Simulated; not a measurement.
**AlGaH₅N: single points with varied inputs**

Aim: run AlGaH₅N under a spread of inputs, and see what each costs and gives.

Program: an electronic-structure code, Gaussian basis. Level of theory: the settings change from run to run. These are calculated values, not measurements.

### 1 The molecule

The structure was relaxed beforehand with PBE0-D4 in a triple-zeta def2 set.

SMILES `[NH2][AlH][GaH2]`, 8 atoms, charge 0, spin multiplicity 1.

Atoms are counted from 1 here; the program's logs count them from 0.

Bond lengths: N1–Al2 1.772 Å, N1–H4 1.007 Å, N1–H5 1.008 Å, Al2–Ga3 2.519 Å, Al2–H6 1.593 Å, Ga3–H7 1.582 Å, Ga3–H8 1.582 Å. Angles: Al2–N1–H4 125.9°, Al2–N1–H5 124.1°, H4–N1–H5 110.0°, N1–Al2–Ga3 119.8°, N1–Al2–H6 115.3°, Ga3–Al2–H6 124.9°, Al2–Ga3–H7 123.1°, Al2–Ga3–H8 123.1°, H7–Ga3–H8 113.8°.

### 2 rPW86-PBE/cc-pVTZ

Options: multiplicity 3, finite nuclei, a point charge of -1.00 e beside it.

File in.yaml:

```yaml
crystal:
  periodic: [false, false, false]
  atoms:
    - {symbol: N, position_ang: [-1.122702, 1.008319, -1.024992]}
    - {symbol: Al, position_ang: [-0.095060, 0.731884, 0.392075]}
    - {symbol: Ga, position_ang: [1.105774, -1.466764, 0.659315]}
    - {symbol: H, position_ang: [-1.288855, 0.352340, -1.770553]}
    - {symbol: H, position_ang: [-1.631377, 1.861535, -1.196924]}
    - {symbol: H, position_ang: [-0.012746, 1.946248, 1.419134]}
    - {symbol: H, position_ang: [2.566194, -1.725205, 0.109481]}
    - {symbol: H, position_ang: [0.478782, -2.708357, 1.412464]}
basis:
  gaussian: {orbitals: cc-pVTZ, nuclear_model: gaussian, point_charges: [{charge: -1.00, position_ang: [5.580, -0.184, -0.722]}]}
magnetization: {spin_polarized: true, initial_magnetization: 2}
hamiltonian: {xc: {name: rPW86-PBE}}
output: {forces: true}
```

Started as:

```bash
dft run in.yaml --threads 2 --pin off --events-out ev --progress --plain --max-ram 4352MiB
```

Standard output:

```text
Functional definition: rPW86-PBE
  name "rPW86-PBE"
  cite "Murray, Lee & Langreth, J. Chem. Theory Comput. 5, 2754 (2009) doi:10.1021/ct900365q"
  cite "Perdew, Burke & Ernzerhof, Phys. Rev. Lett. 77, 3865 (1996) doi:10.1103/PhysRevLett.77.3865"
  parent pbe
  exchange = rpw86_x
  correlation = pbe_c
1111 factors; their error is unknown
mean field evaluation 1: about -60565.0107 eV, gradient 6.0e1 eV
mean field evaluation 2: about -60492.2634 eV, gradient 1.1e2 eV
mean field evaluation 4: about -60568.1908 eV, gradient 2.8e1 eV
mean field evaluation 8: about -60578.1311 eV, gradient 3.3e0 eV
mean field evaluation 16: about -60578.2243 eV, gradient 9.9e-3 eV
mean field evaluation 32: about -60577.3726 eV, gradient 6.7e0 eV
mean field -60578.22433177 eV, -2226.2086827973 hartree, gradient 6.2e-5 eV, S^2 2.003155; 8 other end points of the search recorded, 0 dependent functions left out
the calculation of the forces begins
reference -60578.22446366 eV, -2226.2086876441 hartree; 29, 27 occupied and 148, 150 virtual orbitals, 1111 factors
Total energy: -60578.22446366 eV, -2226.2086876441 hartree
Atom 0 at    -1.122702     1.008319    -1.024992 Å, force    -0.073665    -0.103559     0.003343 eV/Å
Atom 1 at    -0.095060     0.731884     0.392075 Å, force     0.267713     0.168508     0.021077 eV/Å
Atom 2 at     1.105774    -1.466764     0.659315 Å, force     0.515653    -1.213049     0.171420 eV/Å
Atom 3 at    -1.288855     0.352340    -1.770553 Å, force     0.047318    -0.249632    -0.193341 eV/Å
Atom 4 at    -1.631377     1.861535    -1.196924 Å, force    -0.171364     0.357556     0.006152 eV/Å
Atom 5 at    -0.012746     1.946248     1.419134 Å, force     0.014073    -0.011859     0.078053 eV/Å
Atom 6 at     2.566194    -1.725205     0.109481 Å, force     0.100857     0.771237    -0.269508 eV/Å
Atom 7 at     0.478782    -2.708357     1.412464 Å, force    -0.630191     0.275886     0.179742 eV/Å
Dipole moment:     0.056150     0.423983    -0.321898 e Å
```

Run time: 15 s. Hardware: 2 threads of AMD EPYC 7B13, shared host; peak memory 0.41 GiB.

Largest force 1.329 eV/Å, dipole 2.57 D, ⟨S²⟩ 2.003.

### 3 SPW92/6-31G

Options: atoms shaken by 0.08 Å.

File in.yaml:

```yaml
crystal:
  periodic: [false, false, false]
  atoms:
    - {symbol: N, position_ang: [-1.181701, 1.045088, -1.036319]}
    - {symbol: Al, position_ang: [-0.101250, 0.734107, 0.370832]}
    - {symbol: Ga, position_ang: [1.110247, -1.432249, 0.644279]}
    - {symbol: H, position_ang: [-1.289924, 0.500639, -1.904253]}
    - {symbol: H, position_ang: [-1.657066, 1.798257, -0.972020]}
    - {symbol: H, position_ang: [0.024863, 2.066419, 1.444224]}
    - {symbol: H, position_ang: [2.521063, -1.876738, 0.179930]}
    - {symbol: H, position_ang: [0.411739, -2.632704, 1.373270]}
basis:
  gaussian: {orbitals: 6-31G}
hamiltonian: {xc: {name: SPW92}}
```

The command is unchanged.

Standard output:

```text
Functional definition: SPW92
  name "SPW92"
  cite "Dirac, Proc. Camb. Phil. Soc. 26, 376 (1930) doi:10.1017/S0305004100016108"
  cite "Slater, Phys. Rev. 81, 385 (1951) doi:10.1103/PhysRev.81.385"
  cite "Perdew & Wang, Phys. Rev. B 45, 13244 (1992) doi:10.1103/PhysRevB.45.13244"
  exchange = slater_x
  correlation = pw_c
680 factors; integrals over basis functions are off by at most 5.9e-4 eV
mean field evaluation 1: about -60400.2556 eV, gradient 7.1e1 eV
mean field evaluation 2: about -60324.9673 eV, gradient 1.5e2 eV
mean field evaluation 4: about -60410.0839 eV, gradient 9.0e0 eV
mean field evaluation 8: about -60410.4857 eV, gradient 1.5e-1 eV
mean field evaluation 16: about -60410.4858 eV, gradient 3.0e-5 eV
mean field -60410.48579610 eV, -2220.0444053086 hartree, gradient 3.0e-5 eV, S^2 0.000000; 0 other end points of the search recorded, 0 dependent functions left out
reference -60410.48585004 eV, -2220.0444072912 hartree; 28, 28 occupied and 33, 33 virtual orbitals, 680 factors
Total energy: -60410.48585004 eV, -2220.0444072912 hartree
```

Wall time 0.6 s (2 threads of AMD EPYC 7B13, shared host).

### 4 RPBE/def2-TZVPD

File in.yaml:

```yaml
crystal:
  periodic: [false, false, false]
  atoms:
    - {symbol: N, position_ang: [-1.122702, 1.008319, -1.024992]}
    - {symbol: Al, position_ang: [-0.095060, 0.731884, 0.392075]}
    - {symbol: Ga, position_ang: [1.105774, -1.466764, 0.659315]}
    - {symbol: H, position_ang: [-1.288855, 0.352340, -1.770553]}
    - {symbol: H, position_ang: [-1.631377, 1.861535, -1.196924]}
    - {symbol: H, position_ang: [-0.012746, 1.946248, 1.419134]}
    - {symbol: H, position_ang: [2.566194, -1.725205, 0.109481]}
    - {symbol: H, position_ang: [0.478782, -2.708357, 1.412464]}
basis:
  gaussian: {orbitals: def2-TZVPD}
hamiltonian: {xc: {name: RPBE}}
output: {forces: true}
```

Launched as before.

Standard output:

```text
Functional definition: RPBE
  name "RPBE"
  cite "Hammer, Hansen & Nørskov, Phys. Rev. B 59, 7413 (1999) doi:10.1103/PhysRevB.59.7413"
  cite "Perdew, Burke & Ernzerhof, Phys. Rev. Lett. 77, 3865 (1996) doi:10.1103/PhysRevLett.77.3865"
  parameter kappa = 0.804
  parameter beta = 0.06672455060314922
  exchange = rpbe_x(kappa = kappa, mu = beta*pi^2/3)
  correlation = pbe_c(beta = beta)
1074 factors; their error is unknown
mean field evaluation 1: about -60533.0901 eV, gradient 8.0e1 eV
mean field evaluation 2: about -60457.1238 eV, gradient 1.5e2 eV
mean field evaluation 4: about -60544.4732 eV, gradient 1.2e1 eV
mean field evaluation 8: about -60544.9514 eV, gradient 9.3e-2 eV
mean field evaluation 16: about -60544.9257 eV, gradient 1.3e-4 eV
mean field -60544.92567758 eV, -2224.9849798265 hartree, gradient 2.7e-5 eV, S^2 0.000000; 0 other end points of the search recorded, 0 dependent functions left out
the calculation of the forces begins
reference -60544.92573698 eV, -2224.9849820093 hartree; 28, 28 occupied and 151, 151 virtual orbitals, 1074 factors
Total energy: -60544.92573698 eV, -2224.9849820093 hartree
Atom 0 at    -1.122702     1.008319    -1.024992 Å, force    -0.032623     0.011047    -0.042624 eV/Å
Atom 1 at    -0.095060     0.731884     0.392075 Å, force     0.258820    -0.087127     0.343498 eV/Å
Atom 2 at     1.105774    -1.466764     0.659315 Å, force    -0.034457     0.052242    -0.015706 eV/Å
Atom 3 at    -1.288855     0.352340    -1.770553 Å, force    -0.094955    -0.249787    -0.334176 eV/Å
Atom 4 at    -1.631377     1.861535    -1.196924 Å, force    -0.232007     0.348695    -0.108911 eV/Å
Atom 5 at    -0.012746     1.946248     1.419134 Å, force     0.004992     0.149429     0.118762 eV/Å
Atom 6 at     2.566194    -1.725205     0.109481 Å, force     0.204114    -0.046916    -0.067241 eV/Å
Atom 7 at     0.478782    -2.708357     1.412464 Å, force    -0.073884    -0.177583     0.106399 eV/Å
Dipole moment:    -0.189202     0.102811    -0.221510 e Å
```

It took 2.3 s on 2 threads of AMD EPYC 7B13, shared host.

Largest force 0.439 eV/Å, dipole 1.48 D.

### 5 r2SCAN50/aug-cc-pVDZ

Set apart from the defaults: multiplicity 3, D3(BJ) with three-body dispersion, the search for lower states set to light.

in.yaml, as its differences from that of step 4:

```diff
@@ -12,4 +12,6 @@
 basis:
-  gaussian: {orbitals: def2-TZVPD}
-hamiltonian: {xc: {name: RPBE}}
+  gaussian: {orbitals: aug-cc-pVDZ}
+magnetization: {spin_polarized: true, initial_magnetization: 2}
+hamiltonian: {xc: {name: r2SCAN50}, dispersion: d3bjatm}
+scf: {lower_state_search: light}
 output: {forces: true}
```

The command is unchanged.

Standard output:

```text
Functional definition: r2SCAN50
  name "r2SCAN50"
  cite "Bursch, Neugebauer, Ehlert & Grimme, J. Chem. Phys. 156, 134105 (2022) doi:10.1063/5.0086040"
  cite "Furness, Kaplan, Ning, Perdew & Sun, J. Phys. Chem. Lett. 11, 8208 (2020) doi:10.1021/acs.jpclett.0c02405"
  cite "Furness, Kaplan, Ning, Perdew & Sun, J. Phys. Chem. Lett. 11, 9248 (2020) doi:10.1021/acs.jpclett.0c03077"
  parent r2scan
  parameter a = 0.5
  parameter k0 = 0.174
  parameter k1 = 0.065
  parameter a1 = 4.9479
  exchange = (1 - a)*r2scan_x(k0 = k0, k1 = k1, a1 = a1) + a*exact_x
  correlation = r2scan_c
1328 factors; integrals over basis functions are off by at most 8.8e-4 eV
mean field evaluation 1: about -60532.9860 eV, gradient 3.7e1 eV
mean field evaluation 2: about -60518.5918 eV, gradient 5.7e1 eV
mean field evaluation 4: about -60539.1943 eV, gradient 2.5e0 eV
mean field evaluation 8: about -60539.2507 eV, gradient 8.1e-2 eV
mean field evaluation 16: about -60539.2510 eV, gradient 6.8e-4 eV
mean field -60539.25098396 eV, -2224.7764386824 hartree, gradient 6.9e-5 eV, S^2 2.008518; 4 other end points of the search recorded, 0 dependent functions left out
the calculation of the forces begins
reference -60539.25100712 eV, -2224.7764395335 hartree; 29, 27 occupied and 102, 104 virtual orbitals, 1328 factors
Total energy: -60539.29797286 eV, -2224.7781654927 hartree
Atom 0 at    -1.122702     1.008319    -1.024992 Å, force    -0.052477    -0.200538    -0.223921 eV/Å
Atom 1 at    -0.095060     0.731884     0.392075 Å, force    -0.408889     0.728634    -0.108168 eV/Å
Atom 2 at     1.105774    -1.466764     0.659315 Å, force     0.952121    -1.773896     0.189998 eV/Å
Atom 3 at    -1.288855     0.352340    -1.770553 Å, force     0.071144     0.097763     0.181186 eV/Å
Atom 4 at    -1.631377     1.861535    -1.196924 Å, force     0.124740    -0.110565     0.118766 eV/Å
Atom 5 at    -0.012746     1.946248     1.419134 Å, force     0.132080    -0.270169     0.001263 eV/Å
Atom 6 at     2.566194    -1.725205     0.109481 Å, force    -0.312087     0.810602    -0.136371 eV/Å
Atom 7 at     0.478782    -2.708357     1.412464 Å, force    -0.506631     0.718170    -0.022753 eV/Å
Dipole moment:    -0.386101     0.515010    -0.227549 e Å
```

Run time: 15 s. Hardware: 2 threads of AMD EPYC 7B13, shared host; peak memory 0.51 GiB.

Largest force 2.022 eV/Å, dipole 3.28 D, ⟨S²⟩ 2.009.

(Continued in part 2 of 2.)
